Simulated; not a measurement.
# VN (Fm-3m): from the listed cell to zero pressure, part 2 of 4

Aim: the volume at which the pressure of VN (Fm-3m) vanishes.

DFT PBE+U (U_eff = 3.2 eV on V 3d), scalar-relativistic, plane waves, PAW.

**3. The same volume, run 2**

Input file input.yaml:

```yaml
crystal:
  lattice:
    - [0.0, 2.064, 2.064]
    - [2.064, 0.0, 2.064]
    - [2.064, 2.064, 0.0]
  atoms:
    - { symbol: V, position: [0.0, 0.0, 0.0], spin: 2.0 }
    - { symbol: "N", position: [0.5, 0.5, 0.5] }
basis:
  ecutwfc: 300
  ecutrho_ratio: 4
kpoints:
  mp_grid: { grid: [8, 8, 8] }
hamiltonian:
  xc: pbe
  hubbard: { sites: [{ species: V, l: d, u_eff: 3.25 }] }
scf:
  occupations: { method: gaussian, width: 0.05 }
  lower_state_search: "off"
output:
  forces: true
  stress: true
  eigenvalues: true
  populations: true
  hubbard: { sites: [{ species: V, l: d }] }
magnetization:
  spin_polarized: true
checkpoint:
  read: start.run
  write: ck
  compress: false
  write_wavefunctions: false
  write_every: 100000
```

start.run holds the state that an earlier run reached from these same starting moments.

Launch:

```console
dft run input.yaml --threads 1 --pin off --max-ram 2560MiB --backend cpu --events-out ev --progress --plain --runs-dir out
```

Log:

```text
Warning: basis.ecutwfc = 300 eV is below the records' recommended 420 eV, and the density's cutoff is lower with it unless basis.ecutrho_ratio is high enough to keep the records' density cutoff: compare with a run at a higher cutoff
Warning: basis.ecutrho_ratio = 4 (ecutrho = 1200 eV) is below the records' recommended 1680 eV
checkpoint.read: the saved state is not known to keep all of this run's symmetry; the run is made under 12 of its 48 symmetry operations, on 65 k-points of its mesh in the place of 29
Warning: RAYON_NUM_THREADS=1 ignored (pool sized by the plan → 1); use --threads N
V: projections on atomic orbitals take those of the free atom [Ne] 3s2 3p6 3d3 4s2, of charge +0.00 (hamiltonian.pseudopotentials.projection_atoms); the dataset's partial waves leave at most 5.8e-7 of an orbital's norm unspanned inside its sphere
N: projections on atomic orbitals take those of the free atom [He] 2s2 2p3, of charge +0.00 (hamiltonian.pseudopotentials.projection_atoms); the dataset's partial waves leave at most 9.3e-9 of an orbital's norm unspanned inside its sphere
Engine: dft, x86_64-unknown-linux-gnu
Pseudopotentials: kind: paw
Pseudopotential: V, paw, valence charge 13, recommended cutoff 420 eV (normal), V.paw
Pseudopotential: N, paw, valence charge 5, recommended cutoff 420 eV (normal), N.paw
Functional definition: PBE
  parameter kappa = 0.804
  parameter beta = 0.06672455060314922
  exchange = pbe_x(kappa = kappa, mu = beta*pi^2/3)
  correlation = pbe_c(beta = beta)
Crystal: 2 atoms, lattice volume = 17.586 Å³
Basis set: ecut = 300 eV, 181 PW (Γ), exchange–correlation on 36×36×36 points (8 copies of the dense FFT grid, shifted against one another)
Bands: 14, of which v1, the nominal top of the filled ones, is band 9 counted from 1 (8 counted from 0)
Symmetry: 12 space group operations
k-points: 65 of 512
Non-local potential: V, projectors of the file, l = 0: 3, l = 1: 2, l = 2: 3, l = 3: 1
Non-local potential: N, projectors of the file, l = 0: 2, l = 1: 2, l = 2: 1
PAW form: soft (Blöchl's): semilocal exchange-correlation on the pseudo side does not see the compensation charge
PAW one-centre angular grid: V, 590 points (default); XC on 64 Gauss nodes
PAW one-centre angular grid: N, 110 points (default); XC on 64 Gauss nodes
Initial density: read from a saved state, or passed on in memory by an earlier SCF of this step, an earlier step, the calling program or the single point that the run made first
Stability of the state it starts from, as read at its close in the collinear treatment: not read negative (lowest Ritz value 0.52 of the free energy's curvature over one without interaction, by its minimisation under the symmetry group of the SCF that read it); nothing settles its magnetic order
Starting moments: Σ|m| = 2 μB on 1 of 2 sites; this step starts from the density that it was given
Initial wavefunctions: pseudopotential atomic-orbital guess
Functional: x = pbe(κ = 0.804, μ = 0.2195149727645171), c = pbe(β = 0.06672455060314922)
iter 1 solved again at ethr=1.95e-6 eV; its pass at ethr=3.10e-3 eV (dr2=3.51e-4 eV) is discarded
SCF iter   1: F=—  HF=-3294.615983 eV  |F-HF|=—  |Δ(HF+E_count)|=         —  Δρ=3.36e-3 (↑3.36e-3 ↓3.00e-3)  dr2=3.64e-4  dr2_m=1.54e-3  M=1.852 μB ∫|m|=1.903 μB  β_m=0.30  ethr=1.95e-6  ⟨swp⟩=1.5  Hψ=10974  notcnv=0
preconditioner: auto → none  [metal: Δε(μ)=0.032 eV  Ē_g=11.061 eV  σ=0.050 eV  W_gap=0.32  n_scr=8 (ndim 8)  ℏωp=28.0 eV  f_vac=0.000  D(μ)=1.05/eV (n_scr^D=14)]
SCF iter   2: F=—  HF=-3294.616742 eV  |F-HF|=—  |Δ(HF+E_count)|=   7.58e-4  Δρ=2.72e-3 (↑2.72e-3 ↓2.17e-3)  dr2=8.80e-5  dr2_m=9.39e-4  M=1.849 μB ∫|m|=1.898 μB  β_m=0.65  ethr=1.95e-6  ⟨swp⟩=2.1  Hψ=2258  notcnv=0
SCF iter   3: F=—  HF=-3294.618540 eV  |F-HF|=—  |Δ(HF+E_count)|=   1.80e-3  Δρ=2.27e-3 (↑2.27e-3 ↓2.27e-3)  dr2=3.67e-3  dr2_m=2.22e-5  M=1.848 μB ∫|m|=1.894 μB  β_m=0.49  ethr=4.89e-7  ⟨swp⟩=2.2  Hψ=3531  notcnv=0
SCF iter   4: F=—  HF=-3294.617931 eV  |F-HF|=—  |Δ(HF+E_count)|=   6.09e-4  Δρ=4.77e-4 (↑4.77e-4 ↓2.89e-4)  dr2=7.51e-6  dr2_m=2.29e-5  M=1.848 μB ∫|m|=1.890 μB  β_m=0.73  ethr=4.89e-7  ⟨swp⟩=2.2  Hψ=3057  notcnv=0
SCF iter   5: F=—  HF=-3294.617952 eV  |F-HF|=—  |Δ(HF+E_count)|=   2.04e-5  Δρ=1.91e-4 (↑1.91e-4 ↓1.44e-4)  dr2=5.29e-7  dr2_m=4.43e-6  M=1.848 μB ∫|m|=1.889 μB  β_m=0.85  ethr=4.17e-8  ⟨swp⟩=1.8  Hψ=2316  notcnv=0
SCF iter   6: F=—  HF=-3294.617961 eV  |F-HF|=—  |Δ(HF+E_count)|=   8.98e-6  Δρ=3.66e-5 (↑3.66e-5 ↓2.76e-5)  dr2=1.80e-8  dr2_m=1.64e-7  M=1.848 μB ∫|m|=1.887 μB  β_m=0.93  ethr=5.56e-10  ⟨swp⟩=2.6  Hψ=7623  notcnv=0
SCF iter   7: F=-3294.617961 eV  HF=-3294.617961 eV  |F-HF|=1.75e-8  |Δ(HF+E_count)|=   1.71e-7  Δρ=1.09e-5 (↑1.09e-5 ↓4.54e-6)  dr2=2.55e-8  dr2_m=2.89e-9  M=1.848 μB ∫|m|=1.887 μB  ethr=9.99e-11  ⟨swp⟩=4.1  Hψ=6307  notcnv=0
SCF 1 converged in 7 iterations: F = -3294.617961 eV  dr2 = 2.55e-8
SCF converged after 7 iterations
Magnetization: 1.8475 μB (9.9238 up, 8.0762 down)
Absolute magnetization: 1.8877 μB (∫|ρ↑−ρ↓|, with the PAW one-centre terms)
Spin contamination: 0.0288 ħ² per cell (⟨S²⟩ above its minimum at these occupations)
Per-site moments (μB) at R_I (Å): [(1.4709240808991493, 0.8513999999999999), (-0.00911278931241728, 0.8513999999999999)]
Free energy (F): -3294.617961 eV
Harris-Foulkes:  -3294.617961 eV  (|F-HF|=1.75e-8)
Internal energy: -3294.616750 eV  (E = F + TS)
E sigma→0 (E₀):  -3294.617356 eV
Entropy (-TS):   -0.001210 eV (-0.605 meV/atom)
Fermi energy:    17.891805 eV
--- Per-component energies (eV) ---
  E_band       = -101.976781
  E_kinetic    = 473.837112
  E_local      = -966.994092  (includes V_loc(G=0)·N_el)
  E_nonlocal   = 1.062970
  E_hartree    = 428.325289
  E_xc         = -192.511642
  E_vxc        = -244.407902  (∫ρ·V_xc dr)
  E_hubbard    = 2.297075  (on-site DFT+U / exact-exchange correction)
  E_vhub       = -1.217945  (the Hubbard potential's part of the band-sum identity)
  E_paw        = -1242.199606  (= ΣΔE_a)
  E_vpaw       = -220.905624  (= ΣTr[D̂ρ^β])
  E_aug_tail   = 0.001838  (compensation charges beyond the density's cutoff)
  E_ewald      = -1798.435694
  E_smearing   = -0.001210  (= −TS)
  E_closure    = -0.000000  (closes the sum)
  Σ components = -3294.617961   (vs F -3294.617961, Δ=0.00e0)
--- Forces (eV/Å), atoms counted from 1 ---
  atom   1  V     -0.00000000     0.00000000    -0.00000000
  atom   2  N      0.00000000    -0.00000000    -0.00000000
  max |Σ_I F_I| component: 2.50e-30 eV/Å
--- Stress (GPa, compression-positive) ---
       30.068869       1.928197       1.928197
        1.928197      30.068869       1.928197
        1.928197       1.928197      30.068869
  P = ⅓ Tr σ = 30.0689 GPa (300.689 kbar)
--- Band table (eV; the first three rows and the last of 130) ---
  k-point 0 ↑: bands = ["-47.7042", "-21.4670", "-21.2412", "-21.2412", "0.5498", "14.6299", "14.6299", "16.5310", "16.5310", "16.5737", "17.2966", "18.2725", "18.2725", "24.1017"]
  k-point 1 ↑: bands = ["-47.6942", "-21.4879", "-21.3132", "-21.2511", "0.8636", "13.6993", "14.2644", "15.3197", "16.0654", "16.4459", "17.7002", "19.5280", "19.6363", "24.9085"]
  k-point 2 ↑: bands = ["-47.6715", "-21.5750", "-21.4254", "-21.2749", "1.7108", "11.7001", "13.2457", "13.9052", "16.3200", "16.7962", "18.3403", "21.3965", "21.5427", "25.9674"]
  k-point 64 ↓: bands = ["-45.8756", "-20.6202", "-19.3753", "-19.3753", "3.3683", "10.1374", "13.1446", "13.1446", "21.2600", "21.7025", "21.7025", "24.5544", "24.5544", "24.9215"]
Occupation matrices written to <dir>
--- Löwdin populations: 2 sites ---
  site symbol       q [e]    m [muB]
     0      V     11.9780     1.8700
     1      N      5.9499    -0.0300
  spilling = 0.004006 (of n_electrons = 18.000000)
--- Occupation matrices: 1 shell (run DFT+U table (all-electron-ortho-atomic); ε = 4.37e-3) ---
  V0 d_3D: site group Oh (m-3m)
  V0 d_3D up     Tr n = 2.7155  λ = 0.220 0.312 0.312 0.936 0.936  [xz 0.33 (T2g 1.00) T2g(1.00) | 2× z2 0.49 (Eg 0.99) Eg(0.99) | 2× xz 0.33 (T2g 0.99) T2g(0.99)]
  V0 d_3D dn     Tr n = 0.8612  λ = 0.112 0.112 0.142 0.247 0.247  [2× xz 0.33 (T2g 1.00) T2g(1.00) | xz 0.33 (T2g 1.00) T2g(1.00) | 2× z2 0.50 (Eg 1.00) Eg(1.00)]
  Tr n, λ and their labels are of the run-group-symmetrised matrices; stabiliser: 12 of 96 elements of G0×{1,Θ} (closed), max defect 1.6e-15 at τ = 9.3e-4
```

Wall time 11 s (1 thread of AMD EPYC (Zen 3), shared host); peak memory 0.32 GiB.

This gives: volume 8.793 Å³/atom, pressure 30.07 GPa, no gap, moments in the atoms' spheres V 1.47 μB.

**4. Volume adjusted, run 3**

Input file input.yaml:

```yaml
crystal:
  lattice:
    - [0.0, 2.1434615652, 2.1434615652]
    - [2.1434615652, 0.0, 2.1434615652]
    - [2.1434615652, 2.1434615652, 0.0]
  atoms:
    - { symbol: V, position: [0.0, 0.0, 0.0], spin: 1.62 }
    - { symbol: "N", position: [0.5, 0.5, 0.5] }
basis:
  ecutwfc: 300
  ecutrho_ratio: 4
kpoints:
  mp_grid: { grid: [8, 8, 8] }
hamiltonian:
  xc: pbe
  hubbard:
    sites:
      - { species: V, l: d, u_eff: 3.25, starting_ns: start.occupation_matrices }
    ns_hold: { iters: 6 }
scf:
  occupations: { method: gaussian, width: 0.05 }
  lower_state_search: "off"
output:
  forces: true
  stress: true
  eigenvalues: true
  populations: true
  hubbard: { sites: [{ species: V, l: d }] }
magnetization:
  spin_polarized: true
```

The open shells start from the occupation matrices of the run at the neighbouring geometry (file start.occupation_matrices).

Launch:

```console
dft run input.yaml --threads 1 --pin off --max-ram 2560MiB --backend cpu --events-out ev --progress --plain --runs-dir out
```

Log:

```text
Warning: basis.ecutwfc = 300 eV is below the records' recommended 420 eV, and the density's cutoff is lower with it unless basis.ecutrho_ratio is high enough to keep the records' density cutoff: compare with a run at a higher cutoff
Warning: basis.ecutrho_ratio = 4 (ecutrho = 1200 eV) is below the records' recommended 1680 eV
Warning: crystal.symmetry: narrowed to the stabiliser of the occupation matrices — unitary ops 48 → 12; lowered by the specified shell (site 0, l: d); largest admitted image defect 8.9e-16, smallest excluded 4.7e-1 — at a splitting's scale: the group the occupation matrices' own texture admits
Warning: RAYON_NUM_THREADS=1 ignored (pool sized by the plan → 1); use --threads N
V: projections on atomic orbitals take those of the free atom [Ne] 3s2 3p6 3d3 4s2, of charge +0.00 (hamiltonian.pseudopotentials.projection_atoms); the dataset's partial waves leave at most 5.8e-7 of an orbital's norm unspanned inside its sphere
N: projections on atomic orbitals take those of the free atom [He] 2s2 2p3, of charge +0.00 (hamiltonian.pseudopotentials.projection_atoms); the dataset's partial waves leave at most 9.3e-9 of an orbital's norm unspanned inside its sphere
hamiltonian.hubbard.sites[].starting_ns: atoms 0 take their starting occupation matrices from start.occupation_matrices, whose run converged (SHA-256 )
[... 9 set-up lines as earlier in the session ...]
Crystal: 2 atoms, lattice volume = 19.696 Å³
Basis set: ecut = 300 eV, 259 PW (Γ), exchange–correlation on 36×36×36 points (8 copies of the dense FFT grid, shifted against one another)
Bands: 14, of which v1, the nominal top of the filled ones, is band 9 counted from 1 (8 counted from 0)
[... 1 set-up line as earlier in the session ...]
k-points: 65 of 512
[... 6 set-up lines as earlier in the session ...]
Starting moments: Σ|m| = 1.62 μB on 1 of 2 sites
[... 2 set-up lines as earlier in the session ...]
SCF iter   1: F=—  HF=-3294.573976 eV  |F-HF|=—  |Δ(HF+E_count)|=         —  Δρ=7.01e-2 (↑7.01e-2 ↓4.32e-2)  dr2=1.11e0  dr2_m=2.59e-1  M=1.869 μB ∫|m|=1.893 μB  β_m=1.00  ethr=3.10e-3  ⟨swp⟩=3.6  Hψ=7615  notcnv=0
preconditioner: auto → none  [metal: Δε(μ)=0.008 eV  Ē_g=10.300 eV  σ=0.050 eV  W_gap=0.09  n_scr=8 (ndim 8)  ℏωp=26.5 eV  f_vac=0.000  D(μ)=1.23/eV (n_scr^D=14)  sad-step TF]
SCF iter   2: F=—  HF=-3294.694137 eV  |F-HF|=—  |Δ(HF+E_count)|=   1.20e-1  Δρ=3.41e-2 (↑3.41e-2 ↓2.69e-2)  dr2=3.18e-1  dr2_m=1.88e-2  M=1.965 μB ∫|m|=2.008 μB  β_m=1.00  ethr=3.10e-3  ⟨swp⟩=2.5  Hψ=3961  notcnv=0  defer=65
SCF iter   3: F=—  HF=-3294.721400 eV  |F-HF|=—  |Δ(HF+E_count)|=   2.73e-2  Δρ=1.48e-2 (↑1.48e-2 ↓1.34e-2)  dr2=5.61e-2  dr2_m=1.42e-3  M=1.965 μB ∫|m|=2.028 μB  β_m=1.00  ethr=1.77e-3  ⟨swp⟩=2.0  Hψ=2289  notcnv=0  defer=65
SCF iter   4: F=—  HF=-3294.771500 eV  |F-HF|=—  |Δ(HF+E_count)|=   5.01e-2  Δρ=4.63e-3 (↑4.63e-3 ↓3.58e-3)  dr2=4.48e-3  dr2_m=2.25e-4  M=1.965 μB ∫|m|=2.039 μB  β_m=1.00  ethr=3.12e-4  ⟨swp⟩=2.2  Hψ=2526  notcnv=0  defer=65
SCF iter   5: F=—  HF=-3294.798503 eV  |F-HF|=—  |Δ(HF+E_count)|=   2.70e-2  Δρ=1.30e-3 (↑1.30e-3 ↓1.25e-3)  dr2=3.58e-4  dr2_m=2.89e-5  M=1.965 μB ∫|m|=2.044 μB  β_m=1.00  ethr=2.49e-5  ⟨swp⟩=2.1  Hψ=2534  notcnv=0  defer=65
SCF iter   6: F=—  HF=-3294.811967 eV  |F-HF|=—  |Δ(HF+E_count)|=   1.35e-2  Δρ=4.73e-4 (↑3.39e-4 ↓4.73e-4)  dr2=4.41e-5  dr2_m=6.46e-6  M=1.965 μB ∫|m|=2.043 μB  β_m=1.00  ethr=1.99e-6  ⟨swp⟩=2.0  Hψ=3010  notcnv=0  defer=65
SCF iter   7: F=—  HF=-3294.818900 eV  |F-HF|=—  |Δ(HF+E_count)|=   6.93e-3  Δρ=2.38e-4 (↑1.43e-4 ↓2.38e-4)  dr2=5.90e-6  dr2_m=3.08e-6  M=1.965 μB ∫|m|=2.042 μB  β_m=0.30  ethr=2.45e-7  ⟨swp⟩=2.0  Hψ=3009  notcnv=0  defer=65
Mixer restart at iter 7: flushing history
spin-set hold released at iteration 7 (site moments contracting): the magnetisation degrees of freedom join the quasi-Newton model from the next iteration; the mixer history was flushed
SCF iter   8: F=—  HF=-3294.826565 eV  |F-HF|=—  |Δ(HF+E_count)|=         —  Δρ=6.58e-4 (↑6.58e-4 ↓3.58e-4)  dr2=1.49e-4  dr2_m=1.68e-5  M=1.965 μB ∫|m|=2.041 μB  β_m=0.30  ethr=3.28e-8  ⟨swp⟩=2.1  Hψ=2987  notcnv=0  defer=65
SCF iter   9: F=—  HF=-3294.830701 eV  |F-HF|=—  |Δ(HF+E_count)|=   4.14e-3  Δρ=6.70e-4 (↑6.70e-4 ↓1.88e-4)  dr2=3.54e-5  dr2_m=2.60e-5  M=1.965 μB ∫|m|=2.041 μB  β_m=0.65  ethr=3.28e-8  ⟨swp⟩=2.3  Hψ=3101  notcnv=0  defer=65
SCF iter  10: F=—  HF=-3294.835944 eV  |F-HF|=—  |Δ(HF+E_count)|=   5.24e-3  Δρ=1.56e-3 (↑1.56e-3 ↓9.60e-4)  dr2=1.33e-3  dr2_m=2.38e-5  M=1.965 μB ∫|m|=2.037 μB  β_m=0.51  ethr=3.28e-8  ⟨swp⟩=2.3  Hψ=3294  notcnv=0  defer=65
SCF iter  11: F=—  HF=-3294.835721 eV  |F-HF|=—  |Δ(HF+E_count)|=   2.23e-4  Δρ=4.60e-4 (↑4.60e-4 ↓3.30e-4)  dr2=6.27e-5  dr2_m=8.96e-6  M=1.965 μB ∫|m|=2.038 μB  β_m=0.59  ethr=3.28e-8  ⟨swp⟩=2.9  Hψ=3420  notcnv=0  defer=65
SCF iter  12: F=—  HF=-3294.835759 eV  |F-HF|=—  |Δ(HF+E_count)|=   3.82e-5  Δρ=2.02e-4 (↑2.02e-4 ↓7.39e-5)  dr2=1.54e-6  dr2_m=2.93e-6  M=1.965 μB ∫|m|=2.036 μB  β_m=0.79  ethr=3.28e-8  ⟨swp⟩=2.0  Hψ=2871  notcnv=0  defer=65
SCF iter  13: F=—  HF=-3294.835776 eV  |F-HF|=—  |Δ(HF+E_count)|=   1.66e-5  Δρ=6.88e-5 (↑6.88e-5 ↓5.79e-5)  dr2=6.37e-7  dr2_m=4.99e-7  M=1.965 μB ∫|m|=2.035 μB  β_m=0.81  ethr=8.55e-9  ⟨swp⟩=2.0  Hψ=2928  notcnv=0  defer=65
iter 14 did not close the SCF: its close was put off for a magnetic moment that had not settled (scf_convergence_deferred on its scf_iter line)
SCF iter  14: F=-3294.835776 eV  HF=-3294.835776 eV  |F-HF|=1.63e-8  |Δ(HF+E_count)|=   4.24e-7  Δρ=2.93e-5 (↑2.93e-5 ↓1.07e-5)  dr2=6.91e-8  dr2_m=6.26e-8  M=1.965 μB ∫|m|=2.034 μB  β_m=0.90  ethr=5.56e-10  ⟨swp⟩=4.0  Hψ=7174  notcnv=0
SCF iter  15: F=-3294.835777 eV  HF=-3294.835777 eV  |F-HF|=4.15e-10  |Δ(HF+E_count)|=   7.74e-8  Δρ=4.42e-6 (↑4.42e-6 ↓2.50e-6)  dr2=2.71e-9  dr2_m=1.67e-9  M=1.965 μB ∫|m|=2.034 μB  ethr=3.84e-10  ⟨swp⟩=1.3  Hψ=5335  notcnv=0
SCF 1 converged in 15 iterations: F = -3294.835777 eV  dr2 = 2.71e-9
SCF converged after 15 iterations
Magnetization: 1.9649 μB (9.9824 up, 8.0176 down)
Absolute magnetization: 2.0339 μB (∫|ρ↑−ρ↓|, with the PAW one-centre terms)
Spin contamination: 0.0235 ħ² per cell (⟨S²⟩ above its minimum at these occupations)
Per-site moments (μB) at R_I (Å): [(1.6091263421442543, 0.8841778956449999), (-0.0277072893594564, 0.8841778956449999)]
Free energy (F): -3294.835777 eV
Harris-Foulkes:  -3294.835777 eV  (|F-HF|=4.15e-10)
Internal energy: -3294.835474 eV  (E = F + TS)
E sigma→0 (E₀):  -3294.835625 eV
Entropy (-TS):   -0.000303 eV (-0.151 meV/atom)
Fermi energy:    15.457906 eV
--- Per-component energies (eV) ---
  E_band       = -139.252998
  E_kinetic    = 467.393923
  E_local      = -1057.794843  (includes V_loc(G=0)·N_el)
  E_nonlocal   = 0.475643
  E_hartree    = 456.780828
  E_xc         = -190.756115
  E_vxc        = -241.992367  (∫ρ·V_xc dr)
  E_hubbard    = 2.019700  (on-site DFT+U / exact-exchange correction)
  E_vhub       = -1.607593  (the Hubbard potential's part of the band-sum identity)
  E_paw        = -1241.191713  (= ΣΔE_a)
  E_vpaw       = -219.292873  (= ΣTr[D̂ρ^β])
  E_aug_tail   = 0.001896  (compensation charges beyond the density's cutoff)
  E_ewald      = -1731.764793
  E_smearing   = -0.000303  (= −TS)
  E_closure    = 0.000000  (closes the sum)
  Σ components = -3294.835777   (vs F -3294.835777, Δ=0.00e0)
--- Specified on-site occupations, and those of the state reported ---
  electrons in the specified blocks: 3.5767 specified, 3.4751 found
  site 0 (l=d) ↑: largest change of an orbital's occupation 0.0377; electrons 2.7155 specified, 2.7296 found; spectral distance 0.0606
  site 0 (l=d) ↓: largest change of an orbital's occupation 0.0350; electrons 0.8612 specified, 0.7454 found; spectral distance 0.0550
--- Forces (eV/Å), atoms counted from 1 ---
  atom   1  V     -0.00000000    -0.00000000    -0.00000000
  atom   2  N      0.00000000     0.00000000     0.00000000
  max |Σ_I F_I| component: 9.99e-30 eV/Å
--- Stress (GPa, compression-positive) ---
        2.198716       1.421536       1.421536
        1.421536       2.198716       1.421536
        1.421536       1.421536       2.198716
  P = ⅓ Tr σ = 2.1987 GPa (21.987 kbar)
--- Band table (eV; the first three rows and the last of 130) ---
  k-point 0 ↑: bands = ["-50.1208", "-23.9666", "-23.7130", "-23.7130", "-0.8353", "12.2660", "12.2660", "14.4467", "14.4467", "14.4923", "15.2065", "15.9360", "15.9360", "20.5918"]
  k-point 1 ↑: bands = ["-50.1145", "-23.9697", "-23.7398", "-23.7121", "-0.5645", "11.6274", "12.0673", "13.4127", "13.9666", "14.2270", "15.5740", "17.0591", "17.1621", "21.4437"]
  k-point 2 ↑: bands = ["-50.1012", "-24.0003", "-23.8306", "-23.7192", "0.1601", "9.9176", "11.3783", "12.2011", "14.0229", "14.3546", "16.1233", "18.6833", "18.8319", "22.6378"]
  k-point 64 ↓: bands = ["-48.2055", "-22.8267", "-21.6836", "-21.6836", "1.5029", "8.7142", "11.5977", "11.5977", "18.7815", "19.4217", "19.4217", "21.5842", "21.5842", "22.1807"]
Occupation matrices written to <dir>
--- Löwdin populations: 2 sites ---
  site symbol       q [e]    m [muB]
     0      V     11.9035     2.0050
     1      N      6.0180    -0.0484
  spilling = 0.004359 (of n_electrons = 18.000000)
--- Occupation matrices: 1 shell (run DFT+U table (all-electron-ortho-atomic); ε = 4.34e-3) ---
  V0 d_3D: site group Oh (m-3m)
  V0 d_3D up     Tr n = 2.7296  λ = 0.183 0.305 0.305 0.969 0.969  [xz 0.33 (T2g 1.00) T2g(1.00) | 2× z2 0.49 (Eg 0.99) Eg(0.99) | 2× xz 0.33 (T2g 0.99) T2g(0.99)]
  V0 d_3D dn     Tr n = 0.7454  λ = 0.085 0.085 0.107 0.234 0.234  [2× xz 0.33 (T2g 1.00) T2g(1.00) | xz 0.33 (T2g 1.00) T2g(1.00) | 2× z2 0.50 (Eg 1.00) Eg(1.00)]
  specified occupation → V0 d_3D up: matrix, ‖Δ‖_F = 0.0621, Tr Δ = -0.0141, displaced = 0.0609, d_λ = 0.0606; orbital distance = 0.0105
  specified occupation → V0 d_3D dn: matrix, ‖Δ‖_F = 0.0550, Tr Δ = +0.1157, displaced = 0.0579, d_λ = 0.0550; orbital distance = 0.0007
  Tr n, λ and their labels are of the run-group-symmetrised matrices; stabiliser: 12 of 96 elements of G0×{1,Θ} (closed), max defect 1.6e-15 at τ = 9.2e-4
```

Run time: 14 s. Hardware: 1 thread of AMD EPYC (Zen 3), shared host; peak memory 0.32 GiB.

In short: volume 9.848 Å³/atom, pressure 2.20 GPa, a metal on this mesh, moments in the atoms' spheres V 1.61 μB.

(Continued in part 3 of 4.)
